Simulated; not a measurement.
**Hf: stackings**

This session works out how other stackings of the layers compare in energy and gap, starting from Hf; the parent structure is relaxed first.

Method: DFT PBE, scalar-relativistic, plane waves, PAW.

2 further runs of the same task are left out: 1 that didn't finish, 1 set aside as unsound or not needed.

**What was measured.**

The Raman-active E2g phonon at Γ lies at 85 cm⁻¹ at room temperature and atmospheric pressure, measured on a plate cut from a single crystal of 99.8% purity [1]. The source finds it close to the TO mode energy from neutron scattering [1].

For metallic hafnium, XPS with Al Kα radiation places the 4f7/2 level at 14.35 ± 0.05 eV, referenced to Ag 3d5/2 at 368.27 eV; the same paper quotes an earlier 14.31 eV [4]. A Hf(0001) substrate beneath a HfTe₅ film, measured with synchrotron light, gives 14.29 eV for 4f7/2 and 15.96 eV for 4f5/2 [3], a splitting of 1.67 eV. A calculation without spin-orbit coupling yields a single 4f level, to be compared with the weighted mean of this doublet, about 0.7 eV deeper than 4f7/2.

The superconducting transition temperature at atmospheric pressure is 0.128 K, quoted from earlier work [1]. In evaporated films on silicon, resistance appears on heating at 87 mK (60 nm) and 140 mK (97 nm) for a 99.95% source, and at 111 mK (100 nm) for a 99.9% source [2]. A 100 nm film on sapphire from the latter source gives 125 mK, and a 115 nm film on silicon has a critical temperature of 166.5 mK [2].

Two earlier X-ray diffraction experiments put the onset of the α to ω transition on compression at 45.8 GPa and, at room temperature, above 50.6 GPa [1]. Nonhydrostatic stress has been proposed as affecting the lower value [1]. Both show wide hysteresis [1], so neither onset is an equilibrium pressure.

The room-temperature resistivities, 6.7 × 10⁻⁷ Ω m for the 60 nm film and 6.9 × 10⁻⁷ Ω m for the 115 nm film [2], are doubtful as values for hafnium itself, being about twice the usual bulk figure. The normal-state resistivity of the thicker film at 20 mK is still about half its room-temperature value [2], a sign of strong defect or impurity scattering.

Sources

[1] "Phonon mode softening and elastic properties of hafnium under pressure" (2018, arXiv:1802.07531)
[2] "Investigation of Hafnium Thin Films for Design of TES Microcalorimeters" (2023, doi:10.3390/ma17010222)
[3] "Spontaneous Formation of a Superconductor-Topological Insulator-Normal Metal Layered Heterostructure" (2020, arXiv:2004.02742)
[4] "Hafnium silicide formation on Si(001)" (2002, arXiv:cond-mat/0202360)

Compared below:

From “Reinvestigation of high pressure polymorphism in Hafnium metal”, 2014, arxiv:1405.0345, for a bulk crystal of Hf at 300 K: lattice constant a 3.1975 Å.

How close the calculation comes is told below.

## (1) The structure to begin with

The structure is hexagonal, space group P6_3/mmc (No. 194). Conventional cell: a = 3.163 Å, b = 3.163 Å, c = 5.165 Å, α = 90.00°, β = 90.00°, γ = 120.00°. Around Hf (site symmetry -6m2) lie 12 Hf at 3.16 Å.

As a file:

```xyz
2
Lattice="3.1632 0.0000 0.0000 -1.5816 2.7394 0.0000 0.0000 0.0000 5.1655" Properties=species:S:1:pos:R:3 pbc="T T T"
Hf    0.0000    0.0000    0.0000
Hf    0.0000    1.8263    2.5827
```


## (2) Probe: one point at the start

input.yaml reads:

```yaml
crystal:
  lattice:
    - [3.163203, 0.0, 0.0]
    - [-1.581601, 2.739414, 0.0]
    - [0.0, 0.0, 5.165488]
  atoms:
    - { symbol: Hf, position: [0.0, 0.0, 0.0] }
    - { symbol: Hf, position: [0.33333333, 0.66666667, 0.5] }
basis:
  ecutwfc: 420
kpoints:
  mp_grid: { grid: [6, 6, 4] }
hamiltonian:
  xc: pbe
scf:
  occupations: { method: gaussian, width: 0.1 }
output:
  forces: true
  stress: true
  eigenvalues: true
```

Launch:

```console
dft run input.yaml --threads 1 --pin off --max-ram 2560MiB --backend cpu --events-out ev --progress --plain --runs-dir out
```

The program printed (excerpt; [...] marks lines left out):

```text
[...]
SCF converged after 6 iterations
Free energy (F): -31442.698235 eV
[...]
E sigma→0 (E₀):  -31442.690698 eV
Entropy (-TS):   -0.015074 eV (-7.537 meV/atom)
Fermi energy:    19.965997 eV
[...]
--- Forces (eV/Å), atoms counted from 1 ---
  atom   1  Hf     0.00000000    -0.00000000     0.00000000
  atom   2  Hf    -0.00000000     0.00000000     0.00000000
[...]
--- Stress (GPa, compression-positive) ---
        1.581444      -0.000000       0.000000
       -0.000000       1.581444       0.000000
        0.000000       0.000000      -0.490700
  P = ⅓ Tr σ = 0.8907 GPa (8.907 kbar)
--- Band table (eV; the first three rows and the last of 21) ---
[...]
```

Run time: 1.7 s. Hardware: 1 thread of AMD EPYC 7R13 (Zen 3), shared host; peak memory 0.37 GiB.

Read-out: pressure 0.9 GPa, largest force 0.00 eV/Å, gap on this mesh none (metal). By this gap the next run takes a mesh of 15×15×8.

## (3) Relaxing cell and atoms

Changes to input.yaml since step 2:

```diff
@@ -11,3 +11,3 @@
 kpoints:
-  mp_grid: { grid: [6, 6, 4] }
+  mp_grid: { grid: [15, 15, 8] }
 hamiltonian:
@@ -20 +20,6 @@
   eigenvalues: true
+relax:
+  adjacent_minimum: "off"
+  f_tol: 0.005
+  max_steps: 80
+  cell: { stress_tol: 0.05 }
```

Launch:

```console
dft run input.yaml --threads 1 --pin off --max-ram 2560MiB --backend cpu --events-out ev --progress --plain --runs-dir out
```

The program printed:

```text
Warning: RAYON_NUM_THREADS=1 ignored (pool sized by the plan → 1); use --threads N
Engine: dft, x86_64-unknown-linux-gnu
Pseudopotentials: kind: paw
Pseudopotential: Hf, paw, valence charge 26, recommended cutoff 420 eV (normal), Hf.paw
Functional definition: PBE
  parameter kappa = 0.804
  parameter beta = 0.06672455060314922
  exchange = pbe_x(kappa = kappa, mu = beta*pi^2/3)
  correlation = pbe_c(beta = beta)
Crystal: 2 atoms, lattice volume = 44.761 Å³
Basis set: ecut = 420 eV, 869 PW (Γ), exchange–correlation on 48×48×72 points (8 copies of the dense FFT grid, shifted against one another)
Bands: 32, of which v1, the nominal top of the filled ones, is band 26 counted from 1 (25 counted from 0)
Symmetry: 24 space group operations
Space group: P63/mmc (ITA 194), of the structure as read, at distance tolerance 3.6e-5 Å
k-points: 135 of 1800
Non-local potential: Hf, projectors of the file, l = 0: 3, l = 1: 2, l = 2: 2, l = 3: 3
PAW form: soft (Blöchl's): semilocal exchange-correlation on the pseudo side does not see the compensation charge
PAW one-centre angular grid: Hf, 590 points (default); XC on 64 Gauss nodes
Initial density: superposition of atomic densities (neutral atoms: chi_scale 0, normalization atom), corrected by the library's trained network
Initial wavefunctions: pseudopotential atomic-orbital guess
Functional: x = pbe(κ = 0.804, μ = 0.2195149727645171), c = pbe(β = 0.06672455060314922)
SCF iter   1: F=—  HF=-31442.715388 eV  |F-HF|=—  |Δ(HF+E_count)|=         —  Δρ=3.24e-3  dr2=2.61e-3  ethr=1.77e-3  ⟨swp⟩=4.1  Hψ=14201  notcnv=0
preconditioner: auto → Kerker (q_TF=auto, 2.797 Å⁻¹)  [metal: Δε(μ)=0.009 eV  Ē_g=17.558 eV  σ=0.100 eV  W_gap=0.05  n_scr=22 (ndim 8)  ℏωp=38.5 eV  f_vac=0.000  D(μ)=1.51/eV (n_scr^D=10)]
SCF iter   2: F=—  HF=-31442.715623 eV  |F-HF|=—  |Δ(HF+E_count)|=   2.35e-4  Δρ=2.05e-3  dr2=1.17e-3  ethr=5.03e-6  ⟨swp⟩=2.0  Hψ=6028  notcnv=0
SCF iter   3: F=—  HF=-31442.715760 eV  |F-HF|=—  |Δ(HF+E_count)|=   1.38e-4  Δρ=3.36e-4  dr2=4.44e-5  ethr=2.25e-6  ⟨swp⟩=3.0  Hψ=7701  notcnv=0
SCF iter   4: F=—  HF=-31442.715764 eV  |F-HF|=—  |Δ(HF+E_count)|=   3.33e-6  Δρ=1.93e-4  dr2=9.52e-6  ethr=8.53e-8  ⟨swp⟩=2.0  Hψ=7674  notcnv=0
SCF iter   5: F=—  HF=-31442.715761 eV  |F-HF|=—  |Δ(HF+E_count)|=   2.36e-6  Δρ=5.50e-5  dr2=7.69e-7  ethr=1.83e-8  ⟨swp⟩=2.0  Hψ=6589  notcnv=0
SCF iter   6: F=-31442.715762 eV  HF=-31442.715762 eV  |F-HF|=1.55e-9  |Δ(HF+E_count)|=   3.91e-7  Δρ=1.33e-5  dr2=4.92e-8  ethr=1.92e-10  ⟨swp⟩=6.0  Hψ=22443  notcnv=0
SCF 1 converged in 6 iterations: F = -31442.715762 eV  dr2 = 4.92e-8
relax step   1: F+E_penalty+E_count = -31442.71576172 eV  Δ(F+E_penalty+E_count) = +0.000e0 eV  max|allowed force component| = 1.295e-16 eV/Å  Δτ_max = 0.0000 Å  P = +0.748 GPa  Ω = 44.761 Å³  (6 SCF iters, dr2 threshold 1.00e-7 eV, accepted)
Crystal: 2 atoms, lattice volume = 45.488 Å³
Basis set: ecut = 420 eV, 905 PW (Γ), exchange–correlation on 48×48×72 points (8 copies of the dense FFT grid, shifted against one another)
Initial density: handed on by an earlier stage of this run
Initial wavefunctions: those handed on with the density
iter 1 solved again at ethr=9.50e-7 eV; its pass at ethr=3.10e-3 eV (dr2=4.94e-4 eV) is discarded
SCF iter   1: F=—  HF=-31442.725860 eV  |F-HF|=—  |Δ(HF+E_count)|=         —  Δρ=1.70e-3  dr2=5.35e-4  ethr=9.50e-7  ⟨swp⟩=3.0  Hψ=27022  notcnv=0
preconditioner: auto → Kerker (q_TF=auto, 2.790 Å⁻¹)  [metal: Δε(μ)=0.033 eV  Ē_g=17.575 eV  σ=0.100 eV  W_gap=0.18  n_scr=22 (ndim 8)  ℏωp=38.1 eV  f_vac=0.000  D(μ)=1.43/eV (n_scr^D=8)]
SCF iter   2: F=—  HF=-31442.725804 eV  |F-HF|=—  |Δ(HF+E_count)|=   5.56e-5  Δρ=9.84e-4  dr2=2.13e-4  ethr=9.50e-7  ⟨swp⟩=1.0  Hψ=4376  notcnv=0
SCF iter   3: F=—  HF=-31442.725804 eV  |F-HF|=—  |Δ(HF+E_count)|=   3.61e-7  Δρ=1.56e-4  dr2=9.09e-6  ethr=4.10e-7  ⟨swp⟩=2.0  Hψ=6748  notcnv=0
SCF iter   4: F=—  HF=-31442.725811 eV  |F-HF|=—  |Δ(HF+E_count)|=   7.28e-6  Δρ=1.17e-4  dr2=3.54e-6  ethr=1.75e-8  ⟨swp⟩=2.0  Hψ=7861  notcnv=0
SCF iter   5: F=—  HF=-31442.725810 eV  |F-HF|=—  |Δ(HF+E_count)|=   1.49e-6  Δρ=3.31e-5  dr2=1.87e-7  ethr=3.85e-10  ⟨swp⟩=4.6  Hψ=21906  notcnv=0
SCF iter   6: F=-31442.725810 eV  HF=-31442.725810 eV  |F-HF|=1.96e-8  |Δ(HF+E_count)|=   1.18e-7  Δρ=1.52e-5  dr2=5.02e-8  ethr=3.60e-10  ⟨swp⟩=4.0  Hψ=15367  notcnv=0
SCF 2 converged in 6 iterations: F = -31442.725810 eV  dr2 = 5.02e-8
relax step   2: F+E_penalty+E_count = -31442.72580988 eV  Δ(F+E_penalty+E_count) = -1.005e-2 eV  max|allowed force component| = 1.388e-16 eV/Å  Δτ_max = 0.0000 Å  P = -0.952 GPa  Ω = 45.488 Å³  energy of the carried Pulay correction = -2.019e-4 eV  (6 SCF iters, dr2 threshold 2.00e-7 eV, accepted)
Crystal: 2 atoms, lattice volume = 45.028 Å³
Basis set: ecut = 420 eV, 881 PW (Γ), exchange–correlation on 48×48×72 points (8 copies of the dense FFT grid, shifted against one another)
iter 1 solved again at ethr=3.93e-8 eV; its pass at ethr=3.10e-3 eV (dr2=2.05e-5 eV) is discarded
SCF iter   1: F=—  HF=-31442.728256 eV  |F-HF|=—  |Δ(HF+E_count)|=         —  Δρ=4.37e-4  dr2=3.25e-5  ethr=3.93e-8  ⟨swp⟩=4.3  Hψ=26232  notcnv=0
preconditioner: auto → Kerker (q_TF=auto, 2.795 Å⁻¹)  [metal: Δε(μ)=0.039 eV  Ē_g=17.567 eV  σ=0.100 eV  W_gap=0.22  n_scr=22 (ndim 8)  ℏωp=38.3 eV  f_vac=0.000  D(μ)=1.43/eV (n_scr^D=8)]
SCF iter   2: F=—  HF=-31442.728280 eV  |F-HF|=—  |Δ(HF+E_count)|=   2.40e-5  Δρ=2.41e-4  dr2=1.19e-5  ethr=3.93e-8  ⟨swp⟩=2.0  Hψ=7804  notcnv=0
SCF iter   3: F=—  HF=-31442.728282 eV  |F-HF|=—  |Δ(HF+E_count)|=   1.80e-6  Δρ=9.10e-5  dr2=2.19e-6  ethr=2.29e-8  ⟨swp⟩=2.0  Hψ=6549  notcnv=0
SCF iter   4: F=—  HF=-31442.728282 eV  |F-HF|=—  |Δ(HF+E_count)|=   4.60e-7  Δρ=3.69e-5  dr2=4.56e-7  ethr=4.21e-9  ⟨swp⟩=2.0  Hψ=7830  notcnv=0
SCF iter   5: F=-31442.728281 eV  HF=-31442.728281 eV  |F-HF|=1.62e-9  |Δ(HF+E_count)|=   2.07e-7  Δρ=6.61e-6  dr2=1.55e-8  ethr=3.85e-10  ⟨swp⟩=5.6  Hψ=17938  notcnv=0
SCF 3 converged in 5 iterations: F = -31442.728281 eV  dr2 = 1.55e-8
relax step   3: F+E_penalty+E_count = -31442.72828149 eV  Δ(F+E_penalty+E_count) = -2.472e-3 eV  max|allowed force component| = 1.573e-16 eV/Å  Δτ_max = 0.0000 Å  P = +0.109 GPa  Ω = 45.028 Å³  energy of the carried Pulay correction = -7.368e-5 eV  (5 SCF iters, dr2 threshold 2.00e-7 eV, accepted)
Crystal: 2 atoms, lattice volume = 45.079 Å³
iter 1 solved again at ethr=4.15e-10 eV; its pass at ethr=3.10e-3 eV (dr2=2.16e-7 eV) is discarded
SCF iter   1: F=—  HF=-31442.728266 eV  |F-HF|=—  |Δ(HF+E_count)|=         —  Δρ=5.06e-5  dr2=3.96e-7  ethr=4.15e-10  ⟨swp⟩=4.2  Hψ=25958  notcnv=0
preconditioner: auto → Kerker (q_TF=auto, 2.794 Å⁻¹)  [metal: Δε(μ)=0.051 eV  Ē_g=17.572 eV  σ=0.100 eV  W_gap=0.28  n_scr=22 (ndim 8)  ℏωp=38.3 eV  f_vac=0.000  D(μ)=1.43/eV (n_scr^D=8)]
SCF iter   2: F=—  HF=-31442.728294 eV  |F-HF|=—  |Δ(HF+E_count)|=   2.88e-5  Δρ=2.82e-5  dr2=1.52e-7  ethr=4.15e-10  ⟨swp⟩=2.0  Hψ=7829  notcnv=0
SCF iter   3: F=-31442.728294 eV  HF=-31442.728294 eV  |F-HF|=2.55e-8  |Δ(HF+E_count)|=   3.32e-8  Δρ=1.15e-5  dr2=3.69e-8  ethr=1.86e-10  ⟨swp⟩=5.2  Hψ=17525  notcnv=0
SCF 4 converged in 3 iterations: F = -31442.728294 eV  dr2 = 3.69e-8
relax step   4: F+E_penalty+E_count = -31442.72829437 eV  Δ(F+E_penalty+E_count) = -1.288e-5 eV  max|allowed force component| = 1.110e-16 eV/Å  Δτ_max = 0.0000 Å  P = -0.016 GPa  Ω = 45.079 Å³  energy of the carried Pulay correction = -8.820e-5 eV  (3 SCF iters, dr2 threshold 9.65e-8 eV, accepted)
Initial wavefunctions: pseudopotential atomic-orbital guess (no wavefunctions were taken with the density)
iter 1 solved again at ethr=5.33e-9 eV; its pass at ethr=3.10e-3 eV (dr2=2.77e-6 eV) is discarded
SCF iter   1: F=—  HF=-31442.728365 eV  |F-HF|=—  |Δ(HF+E_count)|=         —  Δρ=2.59e-5  dr2=6.72e-8  ethr=5.33e-9  ⟨swp⟩=3.8  Hψ=28976  notcnv=0
preconditioner: auto → Kerker (q_TF=auto, 2.794 Å⁻¹)  [metal: Δε(μ)=0.051 eV  Ē_g=17.571 eV  σ=0.100 eV  W_gap=0.28  n_scr=22 (ndim 8)  ℏωp=38.3 eV  f_vac=0.000  D(μ)=1.43/eV (n_scr^D=8)]
SCF iter   2: F=—  HF=-31442.728394 eV  |F-HF|=—  |Δ(HF+E_count)|=   2.89e-5  Δρ=1.45e-5  dr2=2.65e-8  ethr=1.29e-10  ⟨swp⟩=2.1  Hψ=7332  notcnv=0
SCF iter   3: F=—  HF=-31442.728394 eV  |F-HF|=—  |Δ(HF+E_count)|=   5.47e-8  Δρ=3.71e-6  dr2=5.30e-9  ethr=5.09e-11  ⟨swp⟩=2.0  Hψ=7595  notcnv=0
SCF iter   4: F=—  HF=-31442.728394 eV  |F-HF|=—  |Δ(HF+E_count)|=   4.63e-9  Δρ=1.53e-6  dr2=1.23e-9  ethr=1.02e-11  ⟨swp⟩=2.2  Hψ=7890  notcnv=0
SCF iter   5: F=—  HF=-31442.728394 eV  |F-HF|=—  |Δ(HF+E_count)|=  2.26e-10  Δρ=3.41e-7  dr2=4.65e-11  ethr=2.37e-12  ⟨swp⟩=2.9  Hψ=8005  notcnv=0
SCF iter   6: F=-31442.728394 eV  HF=-31442.728394 eV  |F-HF|=1.46e-11  |Δ(HF+E_count)|=  1.46e-11  Δρ=5.77e-8  dr2=1.37e-12  ethr=1.00e-12  ⟨swp⟩=6.4  Hψ=22390  notcnv=0
SCF 5 converged in 6 iterations: F = -31442.728394 eV  dr2 = 1.37e-12
relax step   5: F+E_penalty+E_count = -31442.72839428 eV  Δ(F+E_penalty+E_count) = -9.992e-5 eV  max|allowed force component| = 7.401e-17 eV/Å  Δτ_max = 0.0000 Å  P = -0.017 GPa  Ω = 45.079 Å³  stress off target by 3.72e-2 GPa  SCF on the basis re-selected at this cell (its energy is not comparable with the rows above)  (6 SCF iters)
basis re-selected at this cell: Δ(F+E_penalty+E_count) = -9.992e-5 eV, ΔP = -0.001 GPa vs the last step (what re-selecting the basis moved, of the pressure what is left beyond the Pulay correction that the steps carried, after the strain that the cell walked since its last selection, with what the two solves' SCF thresholds leave and, on support functions, any second-order correction that the steps lacked; it is no measure of the basis error at this ecutwfc). This SCF's stress stands 3.72e-2 GPa from its target on what of the cell is left free (relax.cell.stress_tol is 5.00e-2 GPa) and its largest allowed force component is 7.40e-17 eV/Å (relax.f_tol is 5.00e-3 eV/Å): within both
SCF converged after 6 iterations
Free energy (F): -31442.728394 eV
Harris-Foulkes:  -31442.728394 eV  (|F-HF|=1.46e-11)
Internal energy: -31442.721229 eV  (E = F + TS)
E sigma→0 (E₀):  -31442.724811 eV
Entropy (-TS):   -0.007166 eV (-3.583 meV/atom)
Fermi energy:    19.752250 eV
--- Per-component energies (eV) ---
  E_band       = 63.188470
  E_kinetic    = 847.887052
  E_local      = -10182.425813  (includes V_loc(G=0)·N_el)
  E_nonlocal   = -2488.747495
  E_hartree    = 4787.348944
  E_xc         = -600.123923
  E_vxc        = -532.246526  (∫ρ·V_xc dr)
  E_paw        = -13855.521329  (= ΣΔE_a)
  E_vpaw       = 2844.023467  (= ΣTr[D̂ρ^β])
  E_aug_tail   = -0.000002  (compensation charges beyond the density's cutoff)
  E_ewald      = -9951.138661
  E_smearing   = -0.007166  (= −TS)
  E_closure    = 0.000000  (closes the sum)
  Σ components = -31442.728394   (vs F -31442.728394, Δ=0.00e0)
--- Forces (eV/Å), atoms counted from 1 ---
  atom   1  Hf     0.00000000     0.00000000     0.00000000
  atom   2  Hf     0.00000000    -0.00000000    -0.00000000
  max |Σ_I F_I| component: 3.70e-17 eV/Å
--- Stress (GPa, compression-positive) ---
       -0.006457       0.000000       0.000000
        0.000000      -0.006457       0.000000
        0.000000       0.000000      -0.037241
  P = ⅓ Tr σ = -0.0167 GPa (-0.167 kbar)
--- Band table (eV; the first three rows and the last of 135) ---
  k-point 0: bands = ["-42.1897", "-42.1206", "-11.3207", "-10.5940", "-10.5940", "-10.4717", "-10.4683", "-10.4683", "7.8408", "7.8752", "7.8752", "7.8759", "7.8759", "7.8762", "7.8831", "7.8873", "7.8873", "7.8945", "7.9133", "7.9133", "7.9558", "7.9593", "12.3905", "16.0540", "20.3541", "20.9133", "20.9133", "21.1940", "21.7285", "21.7285", "22.3582", "22.3582"]
  k-point 1: bands = ["-42.1871", "-42.1233", "-11.2904", "-10.5893", "-10.5893", "-10.5063", "-10.4731", "-10.4731", "7.8413", "7.8662", "7.8662", "7.8778", "7.8790", "7.8827", "7.8827", "7.8870", "7.8870", "7.8961", "7.9161", "7.9161", "7.9559", "7.9592", "12.5332", "15.9763", "20.1569", "20.8310", "20.8310", "21.0686", "21.6099", "21.6099", "22.5933", "22.5933"]
  k-point 2: bands = ["-42.1797", "-42.1308", "-11.2034", "-10.6037", "-10.5757", "-10.5757", "-10.4868", "-10.4868", "7.8433", "7.8601", "7.8601", "7.8708", "7.8738", "7.8738", "7.8820", "7.8973", "7.8988", "7.8988", "7.9200", "7.9200", "7.9563", "7.9588", "12.9463", "15.6865", "19.8122", "20.7131", "20.7131", "20.7323", "21.3320", "21.3320", "23.1511", "23.1511"]
  k-point 134: bands = ["-42.1162", "-42.1162", "-11.1203", "-11.1203", "-10.9132", "-10.9132", "-10.6033", "-10.6033", "7.8717", "7.8717", "7.8744", "7.8744", "7.8859", "7.8859", "7.8924", "7.8924", "7.8928", "7.8928", "7.8970", "7.8970", "7.9381", "7.9381", "17.9979", "17.9979", "18.2890", "18.2890", "19.5332", "19.5332", "22.2545", "22.2545", "24.7666", "24.7666"]
--- Relaxed structure (4 steps of the walk, 4 accepted, 1 SCFs on fresh bases) ---
  F+E_penalty+E_count = -31442.72839428 eV   max|allowed force component| = 7.401e-17 eV/Å   (the final SCF, on the basis selected at the relaxed cell)
  cell:  # Å, volume = 45.0791 Å³
    - [3.2046974277910025, -2.924619405649468e-7, 0.0]
    - [-1.602348460616031, 2.775349530140625, 0.0]
    - [0.0, 0.0, 5.068395439906899]
  atoms:
    - { symbol: Hf, position: [3.2381505022763835e-17, -2.312964641528915e-17, 0.0] }
    - { symbol: Hf, position: [0.3333333333333334, 0.6666666666666666, 0.5000000000000001] }
```

Run time: 40 s. Hardware: 1 thread of AMD EPYC 7R13 (Zen 3), shared host; peak memory 0.5 GiB.

Step by step:

```
step  E - E(step 1) (eV/cell)  largest force component (eV/Å)  pressure (GPa)  volume (Å³)
   1                   0.0000                          0.0000            0.75        44.76
   2                  -0.0100                          0.0000           -0.95        45.49
   3                  -0.0125                          0.0000            0.11        45.03
   4                  -0.0125                          0.0000           -0.02        45.08
   5                  -0.0126                          0.0000           -0.02        45.08
```

Step 1 is the start. Step 5 repeats the geometry before it on a plane-wave basis chosen anew for that cell, so its energy need not be comparable with the rows above.

|  | before | after | change |
| --- | --- | --- | --- |
| a (Å) | 3.163 | 3.205 | +1.3 % |
| b (Å) | 3.163 | 3.205 | +1.3 % |
| c (Å) | 5.165 | 5.068 | -1.9 % |
| volume (Å³/atom) | 22.38 | 22.54 | +0.7 % |
| shortest distance (Å) | 3.163 | 3.138 | -0.8 % |
| space group (0.01 Å) | P6_3/mmc | P6_3/mmc | same |

Forces and stress were held to the start's 24 operations: a distortion of lower symmetry was not tested.

## (4) A further run, with the input changed

Changes to input.yaml since step 3:

```diff
@@ -16,10 +16,11 @@
   occupations: { method: gaussian, width: 0.1 }
+  max_iter: 60
 output:
   forces: true
+  eigenvalues: true
   stress: true
-  eigenvalues: true
 relax:
   adjacent_minimum: "off"
-  f_tol: 0.005
-  max_steps: 80
+  f_tol: 1.0e-09
+  max_steps: 30
   cell: { stress_tol: 0.05 }
```

Launch:

```console
dft run input.yaml --threads 1 --pin off --max-ram 2560MiB --backend cpu --events-out ev --progress --plain --runs-dir out
```

The program printed (excerpt; [...] marks lines left out):

```text
Warning: RAYON_NUM_THREADS=1 ignored (pool sized by the plan → 1); use --threads N
[...]
[... 3 set-up lines as earlier in the session ...]
[...]
Crystal: 2 atoms, lattice volume = 44.761 Å³
Basis set: ecut = 420 eV, 869 PW (Γ), exchange–correlation on 48×48×72 points (8 copies of the dense FFT grid, shifted against one another)
[...]
  F+E_penalty+E_count = -31442.72839428 eV   max|allowed force component| = 7.401e-17 eV/Å   (the final SCF, on the basis selected at the relaxed cell)
  cell:  # Å, volume = 45.0791 Å³
    - [3.2046974277910025, -2.924619405649468e-7, 0.0]
    - [-1.602348460616031, 2.775349530140625, 0.0]
    - [0.0, 0.0, 5.068395439906899]
  atoms:
    - { symbol: Hf, position: [3.2381505022763835e-17, -2.312964641528915e-17, 0.0] }
    - { symbol: Hf, position: [0.3333333333333334, 0.6666666666666666, 0.5000000000000001] }
```

Run time: 35 s. Hardware: 1 thread of AMD EPYC 7R13 (Zen 3), shared host; peak memory 0.49 GiB.

## (5) Checking the result

This run ends as converged. Convergence says nothing about whether the input makes sense.

The suspect setting: relax.f_tol is 1.0e-09. What could go wrong: force tolerance out of reach. Here it did no harm, as the sound run's energy shows (within 1 meV an atom).

The way back: set relax.f_tol to 0.005.

```tsv
run	ending	energy change	pressure (GPa)	gap (eV)	force (eV/Å)	cycles	time
step 3	converged	0	0.0	0.00	0.00	-	40 s
altered	converged	0.0 meV/atom	0.0	0.00	0.00	-	35 s
```

Energy and cycle count are those of the reference, so the change (convergence setting) left the result and the number of cycles as they were.

## (6) Building the stacking ABC (kkk)

Close-packed layers are stacked in the order given (one atom a layer) and fully relaxed; h and k in a name mark layers with hexagonal and cubic surroundings. Energies count from the base stacking, -15721.3624 eV an atom.

The cell holds 3 Hf: a = 3.205 Å, b = 3.205 Å, c = 7.603 Å, α = 90.00°, β = 90.00°, γ = 120.00°.

[end of part 1 of 4]
